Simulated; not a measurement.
# NaPdO3 (Pm-3m): convergence with wavefunction cutoff

Aim: find how far wavefunction cutoff must go before the results for NaPdO3 settle, at r2SCAN+U. This setting moves, with any that are tied to it; all else stays.

Everything below comes from runs of the program. Logs are shortened: lines on timing, memory, paths and dates and some standing lists are left out, and cuts for length are marked.

### Step 1. The structure

Symmetry: Pm-3m, No. 221, cubic system. Conventional cell: a = 3.991 Å, b = 3.991 Å, c = 3.991 Å, α = 90.00°, β = 90.00°, γ = 90.00°. Pd (site symmetry m-3m) is surrounded by 6 O at 2.00 Å. Na (site symmetry m-3m) has 12 O at 2.82 Å as nearest neighbours. O (site symmetry 4/mmm) has 2 Pd at 2.00 Å as nearest neighbours.

The cell comes from a database or a generator and needn't be the stable form of this composition.

### Step 2. With wavefunction cutoff 200 eV

input.yaml

```yaml
crystal:
  lattice:
    - [3.991149, 0.0, 0.0]
    - [0.0, 3.991149, 0.0]
    - [0.0, 0.0, 3.991149]
  atoms:
    - { symbol: Pd, position: [0.5, 0.5, 0.5] }
    - { symbol: Na, position: [0.0, 0.0, 0.0] }
    - { symbol: O, position: [0.0, 0.5, 0.5] }
    - { symbol: O, position: [0.5, 0.0, 0.5] }
    - { symbol: O, position: [0.5, 0.5, 0.0] }
hamiltonian:
  xc: r2scan
  pseudopotentials: { kind: paw }
  hubbard: { sites: [{ species: Pd, l: d, u_eff: 3.5 }] }
kpoints:
  mp_grid: { grid: [6, 6, 6] }
scf:
  occupations: { method: gaussian, width: 0.1 }
output:
  forces: true
  stress: true
  eigenvalues: true
basis:
  ecutwfc: "200 eV"
```

Potentials or basis: built-in PAW.

Run with:

```sh
dft run input.yaml --threads 2 --pin off --max-ram 5632MiB --backend cpu --events-out ev --progress --plain --runs-dir out
```

What it wrote:

```text
Warning: basis.ecutwfc = 200 eV is below the records' recommended 500 eV, and the density's cutoff is lower with it unless basis.ecutrho_ratio is high enough to keep the records' density cutoff: compare with a run at a higher cutoff
Warning: RAYON_NUM_THREADS=2 ignored (pool sized by the plan → 2); use --threads N
Pd: projections on atomic orbitals take those of the free atom [Ar 3d10] 4s2 4p6 4d10, of charge +0.00 (hamiltonian.pseudopotentials.projection_atoms); the dataset's partial waves leave at most 1.0e-5 of an orbital's norm unspanned inside its sphere
Na: projections on atomic orbitals take those of the free atom [He] 2s2 2p6 3s1, of charge +0.00 (hamiltonian.pseudopotentials.projection_atoms); the dataset's partial waves leave at most 1.8e-8 of an orbital's norm unspanned inside its sphere
O: projections on atomic orbitals take those of the free atom [He] 2s2 2p4, of charge +0.00 (hamiltonian.pseudopotentials.projection_atoms); the dataset's partial waves leave at most 1.9e-8 of an orbital's norm unspanned inside its sphere
Engine: dft, aarch64-unknown-linux-gnu
Pseudopotentials: kind: paw
Pseudopotential: Pd, paw, valence charge 18, recommended cutoff 500 eV (meta_gga), Pd.paw
Pseudopotential: Na, paw, valence charge 9, recommended cutoff 500 eV (meta_gga), Na.paw
Pseudopotential: O, paw, valence charge 6, recommended cutoff 500 eV (meta_gga), O.paw
Functional definition: r2SCAN
  parameter k0 = 0.174
  parameter k1 = 0.065
  parameter a1 = 4.9479
  exchange = r2scan_x(k0 = k0, k1 = k1, a1 = a1)
  correlation = r2scan_c
Crystal: 5 atoms, lattice volume = 63.576 Å³
Basis set: ecut = 200 eV, 437 PW (Γ), exchange–correlation on 80×80×80 points (64 copies of the dense FFT grid, shifted against one another)
Bands: 28, of which v1, the nominal top of the filled ones, is band 23 counted from 1 (22 counted from 0)
Symmetry: 48 space group operations
Space group: Pm-3m (ITA 221), of the structure as read, at distance tolerance 4.0e-5 Å
k-points: 20 of 216
Non-local potential: Pd, projectors of the file, l = 0: 2, l = 1: 2, l = 2: 2, l = 3: 1
Non-local potential: Na, projectors of the file, l = 0: 3, l = 1: 2, l = 2: 1
Non-local potential: O, projectors of the file, l = 0: 2, l = 1: 2, l = 2: 1
PAW form: soft (Blöchl's): semilocal exchange-correlation on the pseudo side does not see the compensation charge
PAW frozen core: Pd, regenerated for the run's functional (the file was generated under x = pbe(κ = 0.804, μ = 0.2195149727645171), c = pbe(β = 0.06672455060314922))
PAW frozen core: Na, regenerated for the run's functional (the file was generated under x = pbe(κ = 0.804, μ = 0.2195149727645171), c = pbe(β = 0.06672455060314922))
PAW frozen core: O, regenerated for the run's functional (the file was generated under x = pbe(κ = 0.804, μ = 0.2195149727645171), c = pbe(β = 0.06672455060314922))
PAW one-centre angular grid: Pd, 590 points (default); XC on 160 Gauss nodes
PAW one-centre angular grid: Na, 302 points (default); XC on 339 of its mesh's 2595 points in the sphere
PAW one-centre angular grid: O, 302 points (default); XC on 160 Gauss nodes
Initial density: superposition of atomic densities (chi_scale 0.1, normalization cell, long waves of neutral atoms under a Hubbard term (reshape's long-wave potential 0.01 eV rms, cloud 2.32 Å wide))
Initial wavefunctions: pseudopotential atomic-orbital guess
Functional: x = r2scan, c = r2scan; τ floored in thin density (d = 2e-4 eV/Å³)
SCF iter   1: F=—  HF=-10145.075785 eV  |F-HF|=—  |Δ(HF+E_count)|=         —  Δρ=2.02e-1  dr2=2.33e1  dr2_τ=1.21e0  ethr=3.10e-3  ⟨swp⟩=4.3  Hψ=1896  notcnv=0
preconditioner: auto → LDOS  [metal: Δε(μ)=0.005 eV  Ē_g=12.237 eV  σ=0.100 eV  W_gap=0.03  n_scr=18 (ndim 8)  ℏωp=25.1 eV  f_vac=0.020  D(μ)=7.19/eV (n_scr^D=92)  β→1.0]
SCF iter   2: F=—  HF=-10140.858621 eV  |F-HF|=—  |Δ(HF+E_count)|=    4.22e0  Δρ=1.41e-1  dr2=1.81e1  dr2_τ=6.49e-1  ethr=3.10e-3  ⟨swp⟩=3.0  Hψ=1307  notcnv=0  defer=13
SCF iter   3: F=—  HF=-10139.109638 eV  |F-HF|=—  |Δ(HF+E_count)|=    1.75e0  Δρ=1.00e-1  dr2=8.58e0  dr2_τ=3.32e-1  ethr=3.10e-3  ⟨swp⟩=2.2  Hψ=1019  notcnv=0  defer=14
SCF iter   4: F=—  HF=-10139.832633 eV  |F-HF|=—  |Δ(HF+E_count)|=   7.23e-1  Δρ=5.33e-2  dr2=7.02e-1  dr2_τ=1.35e-1  ethr=3.10e-3  ⟨swp⟩=2.0  Hψ=1034  notcnv=0  defer=16
SCF iter   5: F=—  HF=-10140.002914 eV  |F-HF|=—  |Δ(HF+E_count)|=   1.70e-1  Δρ=2.74e-2  dr2=2.14e-1  dr2_τ=1.92e-2  ethr=1.56e-3  ⟨swp⟩=2.0  Hψ=1124  notcnv=0  defer=13
SCF iter   6: F=—  HF=-10140.024742 eV  |F-HF|=—  |Δ(HF+E_count)|=   2.18e-2  Δρ=1.52e-2  dr2=1.27e-1  dr2_τ=8.13e-3  ethr=4.75e-4  ⟨swp⟩=2.0  Hψ=1078  notcnv=0  defer=13
SCF iter   7: F=—  HF=-10140.040954 eV  |F-HF|=—  |Δ(HF+E_count)|=   1.62e-2  Δρ=6.77e-3  dr2=1.03e-2  dr2_τ=1.37e-3  ethr=2.82e-4  ⟨swp⟩=2.4  Hψ=663  notcnv=0  defer=13
SCF iter   8: F=—  HF=-10140.049482 eV  |F-HF|=—  |Δ(HF+E_count)|=   8.53e-3  Δρ=2.82e-3  dr2=1.78e-3  dr2_τ=1.47e-4  ethr=2.29e-5  ⟨swp⟩=2.9  Hψ=1084  notcnv=0  defer=10
SCF iter   9: F=—  HF=-10140.050455 eV  |F-HF|=—  |Δ(HF+E_count)|=   9.73e-4  Δρ=1.09e-3  dr2=3.05e-4  dr2_τ=3.11e-5  ethr=3.96e-6  ⟨swp⟩=2.0  Hψ=852  notcnv=0  defer=10
SCF iter  10: F=—  HF=-10140.050600 eV  |F-HF|=—  |Δ(HF+E_count)|=   1.46e-4  Δρ=4.12e-4  dr2=7.10e-5  dr2_τ=9.18e-6  ethr=6.78e-7  ⟨swp⟩=2.5  Hψ=856  notcnv=0  defer=10
SCF iter  11: F=—  HF=-10140.050616 eV  |F-HF|=—  |Δ(HF+E_count)|=   1.52e-5  Δρ=2.24e-4  dr2=2.15e-5  dr2_τ=2.06e-6  ethr=1.58e-7  ⟨swp⟩=1.0  Hψ=551  notcnv=0  defer=10
SCF iter  12: F=—  HF=-10140.050621 eV  |F-HF|=—  |Δ(HF+E_count)|=   5.55e-6  Δρ=8.82e-5  dr2=3.94e-6  dr2_τ=3.74e-7  ethr=4.78e-8  ⟨swp⟩=2.4  Hψ=705  notcnv=0  defer=10
SCF iter  13: F=—  HF=-10140.050622 eV  |F-HF|=—  |Δ(HF+E_count)|=   9.89e-7  Δρ=2.01e-5  dr2=1.50e-7  dr2_τ=2.04e-8  ethr=8.76e-9  ⟨swp⟩=2.0  Hψ=594  notcnv=0  defer=10
SCF iter  14: F=-10140.050622 eV  HF=-10140.050622 eV  |F-HF|=5.50e-9  |Δ(HF+E_count)|=   1.09e-7  Δρ=5.34e-6  dr2=1.29e-8  dr2_τ=1.16e-9  ethr=2.22e-10  ⟨swp⟩=6.3  Hψ=1810  notcnv=0
SCF 1 converged in 14 iterations: F = -10140.050622 eV  dr2 = 1.29e-8
SCF converged after 14 iterations
Free energy (F): -10140.050622 eV
Harris-Foulkes:  -10140.050622 eV  (|F-HF|=5.50e-9)
Internal energy: -10140.008599 eV  (E = F + TS)
E sigma→0 (E₀):  -10140.029611 eV
Entropy (-TS):   -0.042023 eV (-8.405 meV/atom)
Fermi energy:    5.747617 eV
--- Per-component energies (eV) ---
  E_band       = -675.297733
  E_kinetic    = 1228.014740
  E_local      = -4912.072202  (includes V_loc(G=0)·N_el)
  E_nonlocal   = 391.528693
  E_hartree    = 1846.764239
  E_xc         = -433.340517
  E_vxc        = -629.733388  (∫ρ·V_xc dr)
  E_hubbard    = 2.068777  (on-site DFT+U / exact-exchange correction)
  E_vhub       = -10.266022  (the Hubbard potential's part of the band-sum identity)
  E_paw        = -4488.410979  (= ΣΔE_a)
  E_vpaw       = -481.616157  (= ΣTr[D̂ρ^β])
  E_aug_tail   = 0.026984  (compensation charges beyond the density's cutoff)
  E_vtau       = 45.295444  (kinetic-family band-sum trace: ∫τ·v_τ [+ j·A + Jᵃ·Aᵃ] dr)
  E_ewald      = -3774.014158
  E_core_change = -0.574177  (= ΣΔE_core)
  E_smearing   = -0.042023  (= −TS)
  E_closure    = -0.000000  (closes the sum)
  Σ components = -10140.050622   (vs F -10140.050622, Δ=0.00e0)
--- Forces (eV/Å), atoms counted from 1 ---
  atom   1  Pd     0.00000000    -0.00000000     0.00000000
  atom   2  Na    -0.00000000    -0.00000000     0.00000000
  atom   3  O      0.00000000    -0.00000000    -0.00000000
  atom   4  O      0.00000000    -0.00000000     0.00000000
  atom   5  O      0.00000000    -0.00000000    -0.00000000
  max |Σ_I F_I| component: 1.74e-28 eV/Å
--- Stress (GPa, compression-positive) ---
       -0.494007       0.000000      -0.000000
        0.000000      -0.494007       0.000000
       -0.000000       0.000000      -0.494007
  P = ⅓ Tr σ = -0.4940 GPa (-4.940 kbar)
--- Band table (eV; the first three rows and the last of 20) ---
  k-point 0: bands = ["-84.5175", "-48.5717", "-48.5717", "-48.5717", "-47.0484", "-17.2539", "-17.2539", "-17.2539", "-13.9831", "-13.2351", "-13.2351", "1.0440", "1.0440", "1.0440", "2.1507", "2.1507", "2.1507", "3.6670", "3.6670", "4.6299", "4.6299", "4.6299", "4.6513", "4.6513", "4.6513", "11.4540", "17.7420", "18.2079"]
  k-point 1: bands = ["-84.5155", "-48.4904", "-48.4904", "-48.4535", "-47.0315", "-17.1701", "-17.1701", "-17.1365", "-13.9013", "-13.2363", "-13.1794", "0.8392", "0.8392", "0.9252", "1.1745", "2.5477", "2.5477", "3.8491", "3.9828", "4.7883", "4.8269", "4.8269", "5.1145", "5.1145", "6.6125", "12.0545", "17.6277", "18.4751"]
  k-point 2: bands = ["-84.5163", "-48.5080", "-48.5080", "-48.4317", "-47.0325", "-17.1807", "-17.1807", "-17.1295", "-13.7568", "-13.2265", "-13.0883", "-0.5616", "0.5362", "0.5362", "1.0194", "2.6510", "2.6510", "3.6508", "4.0803", "4.6292", "4.9272", "4.9272", "5.4356", "5.4356", "7.7409", "13.4108", "16.4577", "19.5969"]
  k-point 19: bands = ["-84.5180", "-48.5642", "-48.5642", "-48.5642", "-47.0422", "-17.2304", "-17.2304", "-17.2304", "-12.9808", "-12.9808", "-12.9808", "-1.7738", "-1.7738", "-0.7167", "-0.7167", "-0.7167", "-0.1572", "5.3623", "5.3623", "5.3623", "5.6191", "5.6191", "5.6191", "11.4764", "11.4764", "14.8579", "18.3474", "18.3474"]
Occupation matrices written to <dir>
```

It took 3.5 s on 2 threads of Arm Neoverse V1, shared host; peak memory 0.31 GiB.

Results:

* Free energy: -10140.0506 eV
* Pressure: -0.5 GPa
* Band gap on the k mesh: none (metal or under the smearing width)

### Step 3. With wavefunction cutoff 250 eV

input.yaml: that of step 2 with these lines changed.

```diff
@@ -24,2 +24,2 @@
 basis:
-  ecutwfc: "200 eV"
+  ecutwfc: "250 eV"
```

Potentials or basis: built-in PAW.

Run with:

```sh
dft run input.yaml --threads 2 --pin off --max-ram 5632MiB --backend cpu --events-out ev --progress --plain --runs-dir out
```

It took 4.8 s on 2 threads of Arm Neoverse V1, shared host; peak memory 0.35 GiB.

What came out:

- Free energy: -10164.6695 eV
- Pressure: -10.0 GPa
- Band gap on the k mesh: none (metal or under the smearing width)

### Step 4. With wavefunction cutoff 300 eV

input.yaml: that of step 3 with these lines changed.

```diff
@@ -24,2 +24,2 @@
 basis:
-  ecutwfc: "250 eV"
+  ecutwfc: "300 eV"
```

Run with:

```sh
dft run input.yaml --threads 2 --pin off --max-ram 5632MiB --backend cpu --events-out ev --progress --plain --runs-dir out
```

Run time: 5.2 s. Hardware: 2 threads of Arm Neoverse V1, shared host; peak memory 0.36 GiB.

What came out:

```yaml
Free_energy: -10170.4376 eV
Pressure: -8.0 GPa
Band_gap_on_the_k_mesh: none (metal or under the smearing width)
```

### Step 5. With wavefunction cutoff 350 eV

input.yaml: that of step 4 with these lines changed.

```diff
@@ -24,2 +24,2 @@
 basis:
-  ecutwfc: "300 eV"
+  ecutwfc: "350 eV"
```

Run with:

```sh
dft run input.yaml --threads 2 --pin off --max-ram 5632MiB --backend cpu --events-out ev --progress --plain --runs-dir out
```

Run time: 6.5 s. Hardware: 2 threads of Arm Neoverse V1, shared host; peak memory 0.38 GiB.

Results:

```yaml
Free_energy: -10171.7396 eV
Pressure: -6.9 GPa
Band_gap_on_the_k_mesh: none (metal or under the smearing width)
```

### Step 6. With wavefunction cutoff 400 eV

input.yaml: that of step 5 with these lines changed.

```diff
@@ -24,2 +24,2 @@
 basis:
-  ecutwfc: "350 eV"
+  ecutwfc: "400 eV"
```

Potentials or basis: built-in PAW.

Run with:

```sh
dft run input.yaml --threads 2 --pin off --max-ram 5632MiB --backend cpu --events-out ev --progress --plain --runs-dir out
```

Run time: 8.4 s. Hardware: 2 threads of Arm Neoverse V1, shared host; peak memory 0.41 GiB.

The run converged. Its results:

* Free energy: -10171.9683 eV
* Pressure: -7.0 GPa
* Band gap on the k mesh: none (metal or under the smearing width)

### Step 7. With wavefunction cutoff 450 eV

input.yaml: that of step 6 with these lines changed.

```diff
@@ -24,2 +24,2 @@
 basis:
-  ecutwfc: "400 eV"
+  ecutwfc: "450 eV"
```

Run with:

```sh
dft run input.yaml --threads 2 --pin off --max-ram 5632MiB --backend cpu --events-out ev --progress --plain --runs-dir out
```

It took 7.6 s on 2 threads of Arm Neoverse V1, shared host; peak memory 0.46 GiB.

It converged, with:

* Free energy: -10172.0032 eV
* Pressure: -7.1 GPa
* Band gap on the k mesh: none (metal or under the smearing width)

### Step 8. With wavefunction cutoff 500 eV

input.yaml: that of step 7 with these lines changed.

```diff
@@ -24,2 +24,2 @@
 basis:
-  ecutwfc: "450 eV"
+  ecutwfc: "500 eV"
```

Run with:

```sh
dft run input.yaml --threads 2 --pin off --max-ram 5632MiB --backend cpu --events-out ev --progress --plain --runs-dir out
```

Wall time 8.3 s (2 threads of Arm Neoverse V1, shared host); peak memory 0.47 GiB.

Results (log left out):

```
Free energy            : -10172.0116 eV
Pressure               : -7.1 GPa
Band gap on the k mesh : none (metal or under the smearing width)
```

### Step 9. With wavefunction cutoff 600 eV

input.yaml: that of step 8 with these lines changed.

```diff
@@ -24,2 +24,2 @@
 basis:
-  ecutwfc: "500 eV"
+  ecutwfc: "600 eV"
```

Potentials or basis: built-in PAW.

Run with:

```sh
dft run input.yaml --threads 2 --pin off --max-ram 5632MiB --backend cpu --events-out ev --progress --plain --runs-dir out
```

It took 8.3 s on 2 threads of Arm Neoverse V1, shared host; peak memory 0.53 GiB.

It converged, with:

```yaml
Free_energy: -10172.0244 eV
Pressure: -7.1 GPa
Band_gap_on_the_k_mesh: none (metal or under the smearing width)
```

### Step 10. With wavefunction cutoff 800 eV

input.yaml: that of step 9 with these lines changed.

```diff
@@ -24,2 +24,2 @@
 basis:
-  ecutwfc: "600 eV"
+  ecutwfc: "800 eV"
```

Run with:

```sh
dft run input.yaml --threads 2 --pin off --max-ram 5632MiB --backend cpu --events-out ev --progress --plain --runs-dir out
```

It took 14 s on 2 threads of Arm Neoverse V1, shared host; peak memory 0.73 GiB.

Results (log left out):

```
Free energy            : -10172.0322 eV
Pressure               : -7.1 GPa
Band gap on the k mesh : none (metal or under the smearing width)
```

### Step 11. Summary

| wavefunction cutoff | energy less the tightest run, at zero smearing (meV/atom) | pressure (GPa) | SCF cycles | CPU time (s) | peak memory (GiB) |
| --- | --- | --- | --- | --- | --- |
| 200 eV | 6395.35 | -0.49 | 14 | 4.5 | 0.31 |
| 250 eV | 1472.65 | -10.05 | 15 | 7 | 0.35 |
| 300 eV | 318.96 | -7.99 | 16 | 7.7 | 0.36 |
| 350 eV | 58.52 | -6.93 | 15 | 9.5 | 0.38 |
| 400 eV | 12.76 | -7.03 | 16 | 12 | 0.41 |
| 450 eV | 5.80 | -7.06 | 15 | 12 | 0.46 |
| 500 eV | 4.10 | -7.07 | 15 | 13 | 0.47 |
| 600 eV | 1.55 | -7.07 | 16 | 15 | 0.53 |
| 800 eV | 0.00 | -7.08 | 15 | 25 | 0.73 |

Against the tightest run, the pressure stays within 0.1 GPa from 400 eV on. Not settled before the last step: the energy (to 1 meV/atom). The tightest run that finished is the yardstick and may itself not be fully converged.

Caveats: an odd number of electrons without spin polarisation forces a metal; a magnetic or distorted state may lie lower; U without spin polarisation on a metal has little footing; the PAW data sets come from PBE, with cores solved anew for the run's functional, which leaves a small shift of forces and pressure.
